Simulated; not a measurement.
**BGeH4Na (SMILES [Na][BH][GeH3]): functionals against CCSD(T) at one geometry**

How do the functionals fare away from a minimum? The structure is a structure displaced at random from a GFN2-xTB minimum.

The runs use an electronic-structure code, Gaussian basis; single points in def2-TZVPP.

Correlated methods freeze the cores. Filled d shells of the heavier atoms are correlated. The outer core shell of Li, Na, Mg and K is correlated. B3LYP uses VWN-RPA correlation.

### Step 1. Where the work starts

SMILES `[Na][BH][GeH3]`, 7 atoms, charge 0, spin multiplicity 1.

Atoms are counted from 1 here; the program's logs count them from 0.

Bond lengths: Na1–B2 2.223 Å, B2–Ge3 2.008 Å, B2–H4 1.413 Å, Ge3–H5 1.634 Å, Ge3–H6 1.387 Å, Ge3–H7 1.406 Å. Angles: Na1–B2–Ge3 107.9°, Na1–B2–H4 139.8°, Ge3–B2–H4 112.2°, B2–Ge3–H5 109.0°, B2–Ge3–H6 116.7°, B2–Ge3–H7 133.3°, H5–Ge3–H6 98.4°, H5–Ge3–H7 100.2°, H6–Ge3–H7 93.3°.

As a file:

```xyz
7
charge 0, multiplicity 1
Na   -2.4280   -1.2434   -0.0262
B    -0.2219   -1.2699    0.2486
Ge    0.4503    0.6105    0.0372
H     0.8196   -2.1812    0.5344
H    -0.0566    1.1992   -1.4001
H    -0.1164    1.5714    0.8606
H     1.7290    1.1901    0.1060
```

### Step 2. CCSD(T)/def2-TZVPP

The input, run/in.yaml:

```yaml
crystal:
  periodic: [false, false, false]
  atoms:
    - {symbol: Na, position_ang: [-2.428000, -1.243400, -0.026200]}
    - {symbol: B, position_ang: [-0.221900, -1.269900, 0.248600]}
    - {symbol: Ge, position_ang: [0.450300, 0.610500, 0.037200]}
    - {symbol: H, position_ang: [0.819600, -2.181200, 0.534400]}
    - {symbol: H, position_ang: [-0.056600, 1.199200, -1.400100]}
    - {symbol: H, position_ang: [-0.116400, 1.571400, 0.860600]}
    - {symbol: H, position_ang: [1.729000, 1.190100, 0.106000]}
basis:
  gaussian: {orbitals: def2-TZVPP}
correlation: {method: ccsd_t}
output: {forces: true}
```

The command line of these runs was not kept.

What it wrote:

```text
Functional definition: HF
  name "HF"
  cite "Fock, Z. Phys. 61, 126 (1930) doi:10.1007/BF01340294"
  parent pbe
  exchange = exact_x
  correlation = 0
1099 factors; integrals over basis functions are off by at most 8.7e-4 eV
mean field evaluation 1: about -61608.1232 eV, gradient 1.5e1 eV
mean field evaluation 2: about -61608.1723 eV, gradient 1.5e1 eV
mean field evaluation 4: about -61609.3325 eV, gradient 1.9e0 eV
mean field evaluation 8: about -61609.3564 eV, gradient 2.3e-1 eV
mean field evaluation 16: about -61609.1342 eV, gradient 4.7e0 eV
mean field evaluation 32: about -61596.8946 eV, gradient 5.5e0 eV
mean field -61609.35668242 eV, -2264.1020977572 hartree, gradient 4.4e-6 eV, S^2 0.000000; 1 other end points of the search recorded, 0 dependent functions left out; unrestricted orbitals would lower it
mean field evaluation 64: about -61609.4626 eV, gradient 1.8e-1 eV
11 core orbitals not correlated: weight in the atoms' cores, before any rotation towards them, 1.000 or more for the frozen orbitals, at most 0.000 for the correlated occupied ones
reference -61609.35668242 eV, -2264.1020977572 hartree; 15, 15 occupied and 141, 141 virtual orbitals, 1099 factors
second order -15.01702038 eV of doubles, -0.00000000 eV of singles
cycle   1  -15.44120256 eV  change   -4.2e-1 eV  update   9.5e-2
cycle   2  -15.93069301 eV  change   -4.9e-1 eV  update   3.2e-2
cycle   3  -15.99127333 eV  change   -6.1e-2 eV  update   1.7e-2
cycle   4  -15.98493950 eV  change    6.3e-3 eV  update   5.9e-3
cycle   5  -15.98504789 eV  change   -1.1e-4 eV  update   2.5e-3
cycle   6  -15.98492461 eV  change    1.2e-4 eV  update   9.6e-4
cycle   7  -15.98503218 eV  change   -1.1e-4 eV  update   4.0e-4
cycle   8  -15.98520840 eV  change   -1.8e-4 eV  update   1.6e-4
cycle   9  -15.98522996 eV  change   -2.2e-5 eV  update   7.1e-5
cycle  10  -15.98520922 eV  change    2.1e-5 eV  update   3.4e-5
cycle  11  -15.98521769 eV  change   -8.5e-6 eV  update   1.9e-5
cycle  12  -15.98521953 eV  change   -1.8e-6 eV  update   1.0e-5
cycle  13  -15.98522550 eV  change   -6.0e-6 eV  update   6.4e-6
cycle  14  -15.98522874 eV  change   -3.2e-6 eV  update   3.9e-6
cycle  15  -15.98522766 eV  change    1.1e-6 eV  update   2.2e-6
perturbative correction -0.49027192 eV, -0.0180171608 hartree
the calculation of the forces begins
working
working
Total energy: -61625.83218201 eV, -2264.7075611994 hartree
Atom 0 at    -2.428000    -1.243400    -0.026200 Å, force    -1.421249    -0.087715    -0.185609 eV/Å
Atom 1 at    -0.221900    -1.269900     0.248600 Å, force     3.043829    -2.519957     0.891652 eV/Å
Atom 2 at     0.450300     0.610500     0.037200 Å, force    -0.875892    -1.448569    -3.227887 eV/Å
Atom 3 at     0.819600    -2.181200     0.534400 Å, force    -2.017523     1.745027    -0.585358 eV/Å
Atom 4 at    -0.056600     1.199200    -1.400100 Å, force     0.182152    -0.568475     0.730846 eV/Å
Atom 5 at    -0.116400     1.571400     0.860600 Å, force    -2.144239     2.220143     2.417561 eV/Å
Atom 6 at     1.729000     1.190100     0.106000 Å, force     3.232923     0.659548    -0.041205 eV/Å
Dipole moment:    -1.336327    -0.239899    -0.045510 e Å
```

Run time: 3.2 min. Hardware: 4 threads, shared host; peak memory 2.7 GiB.

### Step 3. PBE0-D4/def2-TZVPP

Changes to run/in.yaml since step 2:

```diff
@@ -12,3 +12,3 @@
   gaussian: {orbitals: def2-TZVPP}
-correlation: {method: ccsd_t}
-output: {forces: true}
+hamiltonian: {xc: pbe0, dispersion: d4}
+output: {forces: true, orbitals: {seedname: orbitals}}
```

The log in run was not kept; the run's report gives a total energy of -61661.739462 eV.

Wall time 2.2 s (4 threads, shared host); peak memory 0.37 GiB.

### Step 4. wB97M-V/def2-TZVPP

Changes to run/in.yaml since step 3:

```diff
@@ -12,3 +12,3 @@
   gaussian: {orbitals: def2-TZVPP}
-hamiltonian: {xc: pbe0, dispersion: d4}
-output: {forces: true, orbitals: {seedname: orbitals}}
+hamiltonian: {xc: {name: wB97M-V}}
+output: {forces: true}
```

What it wrote:

```text
Functional definition: wB97M-V
  name "wB97M-V"
  cite "Mardirossian & Head-Gordon, J. Chem. Phys. 144, 214110 (2016) doi:10.1063/1.4952647"
  cite "Becke, J. Chem. Phys. 107, 8554 (1997) doi:10.1063/1.475007"
  cite "Vydrov & Van Voorhis, J. Chem. Phys. 133, 244103 (2010) doi:10.1063/1.3521275"
  # Of w^i u^j: cxij and so on, Table III.
  parameter omega = 0.3/bohr
  parameter cx = 0.15
  parameter cx01 = 1.007
  parameter cx10 = 0.259
  parameter css00 = 0.443
  parameter css04 = -1.437
  parameter css10 = -4.535
  parameter css20 = -3.390
  parameter css43 = 4.278
  parameter cos00 = 1.000
  parameter cos10 = 1.358
  parameter cos20 = 2.924
  parameter cos21 = -8.812
  parameter cos60 = -1.390
  parameter cos61 = 9.142
  parameter b = 6.0
  parameter c = 0.01
  gx(w, u) = 1 - cx + cx01*u + cx10*w
  gss(w, u) = css00 + css04*u^4 + css10*w + css20*w^2 + css43*w^4*u^3
  gos(w, u) = cos00 + cos10*w + (cos20 + cos21*u)*w^2 + (cos60 + cos61*u)*w^6
  exchange = spin_sum(e_x_unif_sr(omega)*gx(b97_w, b97_u_x)) + cx*exact_x_sr(omega) + exact_x_lr(omega)
  correlation = spin_sum(e_c_pw_mod_same_spin*gss(b97_w, b97_u_same))
      + integral(e_c_pw_mod_opposite_spin*gos(b97_w_opposite, b97_u_opposite)) + vv10(b, c)
1068 factors; their error is unknown
317 factors; integrals over basis functions are off by at most 2.3e-5 eV
mean field evaluation 1: about -61667.0947 eV, gradient 2.1e1 eV
mean field evaluation 2: about -61667.8318 eV, gradient 1.4e1 eV
mean field evaluation 4: about -61668.1454 eV, gradient 1.0e0 eV
mean field evaluation 8: about -61668.3192 eV, gradient 2.7e-1 eV
mean field evaluation 16: about -61668.3193 eV, gradient 3.6e-4 eV
mean field -61668.31931544 eV, -2266.2689345543 hartree, gradient 4.1e-5 eV, S^2 0.000000; 0 other end points of the search recorded, 0 dependent functions left out
the calculation of the forces begins
reference -61668.31937959 eV, -2266.2689369116 hartree; 26, 26 occupied and 141, 141 virtual orbitals, 1068 factors
Total energy: -61668.31937959 eV, -2266.2689369116 hartree
Atom 0 at    -2.428000    -1.243400    -0.026200 Å, force    -1.390890    -0.099708    -0.180998 eV/Å
Atom 1 at    -0.221900    -1.269900     0.248600 Å, force     3.141929    -2.424454     0.881662 eV/Å
Atom 2 at     0.450300     0.610500     0.037200 Å, force    -0.937723    -1.615870    -3.240467 eV/Å
Atom 3 at     0.819600    -2.181200     0.534400 Å, force    -2.102094     1.815321    -0.603774 eV/Å
Atom 4 at    -0.056600     1.199200    -1.400100 Å, force     0.187883    -0.578502     0.768355 eV/Å
Atom 5 at    -0.116400     1.571400     0.860600 Å, force    -2.135386     2.232210     2.412205 eV/Å
Atom 6 at     1.729000     1.190100     0.106000 Å, force     3.236282     0.671004    -0.036983 eV/Å
Dipole moment:    -1.306340    -0.234888    -0.035403 e Å
```

Wall time 8.5 s (4 threads, shared host); peak memory 0.51 GiB.

### Step 5. r2SCAN-D4/def2-TZVPP

Changes to run/in.yaml since step 4:

```diff
@@ -12,3 +12,3 @@
   gaussian: {orbitals: def2-TZVPP}
-hamiltonian: {xc: {name: wB97M-V}}
+hamiltonian: {xc: r2scan, dispersion: d4}
 output: {forces: true}
```

The log in run was not kept; the run's report gives a total energy of -61671.026075 eV.

It took 3.1 s on 4 threads, shared host; peak memory 0.22 GiB.

### Step 6. PBE-D4/def2-TZVPP

Changes to run/in.yaml since step 5:

```diff
@@ -12,3 +12,3 @@
   gaussian: {orbitals: def2-TZVPP}
-hamiltonian: {xc: r2scan, dispersion: d4}
+hamiltonian: {xc: pbe, dispersion: d4}
 output: {forces: true}
```

The log in run was not kept; the run's report gives a total energy of -61659.646117 eV.

Wall time 1.7 s (4 threads, shared host); peak memory 0.2 GiB.

### Step 7. revPBE-D4/def2-TZVPP

Changes to run/in.yaml since step 6:

```diff
@@ -12,3 +12,3 @@
   gaussian: {orbitals: def2-TZVPP}
-hamiltonian: {xc: pbe, dispersion: d4}
+hamiltonian: {xc: {name: revPBE}, dispersion: d4}
 output: {forces: true}
```

The log in run was not kept; the run's report gives a total energy of -61667.373288 eV.

Run time: 1.6 s. Hardware: 4 threads, shared host; peak memory 0.2 GiB.

### Step 8. B3LYP-D4/def2-TZVPP

Changes to run/in.yaml since step 7:

```diff
@@ -12,3 +12,3 @@
   gaussian: {orbitals: def2-TZVPP}
-hamiltonian: {xc: {name: revPBE}, dispersion: d4}
+hamiltonian: {xc: {name: B3LYP}, dispersion: d4}
 output: {forces: true}
```

The log in run was not kept; the run's report gives a total energy of -61674.826914 eV.

It took 2.6 s on 4 threads, shared host; peak memory 0.36 GiB.

### Step 9. Side by side

```csv
method,RMS force component (eV/Å),RMS error against CCSD(T) (eV/Å),angle to CCSD(T) forces (°),dipole (D)
CCSD(T),1.778,reference,reference,6.52
PBE0-D4,1.792,0.103,3.3,6.18
wB97M-V,1.797,0.056,1.7,6.38
r2SCAN-D4,1.782,0.106,3.4,6.35
PBE-D4,1.766,0.197,6.4,5.69
revPBE-D4,1.738,0.249,8.0,5.78
B3LYP-D4,1.761,0.097,3.1,5.97
```

Energy less the free neutral atoms in their ground states at the same level (atoms from separate runs):

Differences are taken before rounding.

```csv
method,rung,energy less atoms (kJ/mol),from CCSD(T) (kJ/mol)
PBE-D4,GGA,-1521.3,-21.3
revPBE-D4,GGA,-1488.3,+11.7
r2SCAN-D4,meta-GGA,-1533.9,-33.8
PBE0-D4,hybrid,-1507.4,-7.4
B3LYP-D4,hybrid,-1520.6,-20.5
wB97M-V,range-separated hybrid,-1522.3,-22.3
Hartree-Fock,wavefunction,-1044.1,+456.0
MP2,wavefunction,-1470.8,+29.3
CCSD,wavefunction,-1478.5,+21.6
CCSD(T),wavefunction,-1500.1,0
```

What each level took, beside its miss in the forces (shared host):

```csv
method,time,RMS force error (eV/Å)
CCSD(T),3.2 min,0
PBE0-D4,2.2 s,0.103
wB97M-V,8.5 s,0.056
r2SCAN-D4,3.1 s,0.106
PBE-D4,1.7 s,0.197
revPBE-D4,1.6 s,0.249
B3LYP-D4,2.6 s,0.097
```

### Step 10. Outcome

```
                                  quantity                                                                                              value
energy less free atoms, CCSD(T)/def2-TZVPP                                                                                     -1500.1 kJ/mol
                       RMS force component                                                               1.738 to 1.797 eV/Å over the methods
                           RMS force error  PBE0-D4 0.103, wB97M-V 0.056, r2SCAN-D4 0.106, PBE-D4 0.197, revPBE-D4 0.249, B3LYP-D4 0.097 eV/Å
                    HOMO and LUMO, PBE0-D4                                                                                 -5.07 and -1.73 eV
                             T1 diagnostic                                                                                              0.012
```

What this shows: Against CCSD(T) the functionals' energies less atoms differ by -33.8 to +11.7 kJ/mol, PBE-D4 by -21.3 kJ/mol. The reference is not at the basis limit: in triple zeta CCSD(T) underbinds, which counts against methods that bind more; the gaps are no ranking. The forces of wB97M-V come nearest to CCSD(T), those of revPBE-D4 are farthest. Frozen-core CCSD(T) forces in triple zeta carry basis errors of their own, and this is one geometry, so small gaps rank nothing. The restricted Hartree–Fock reference is unstable towards an unrestricted one at one or more of these structures.
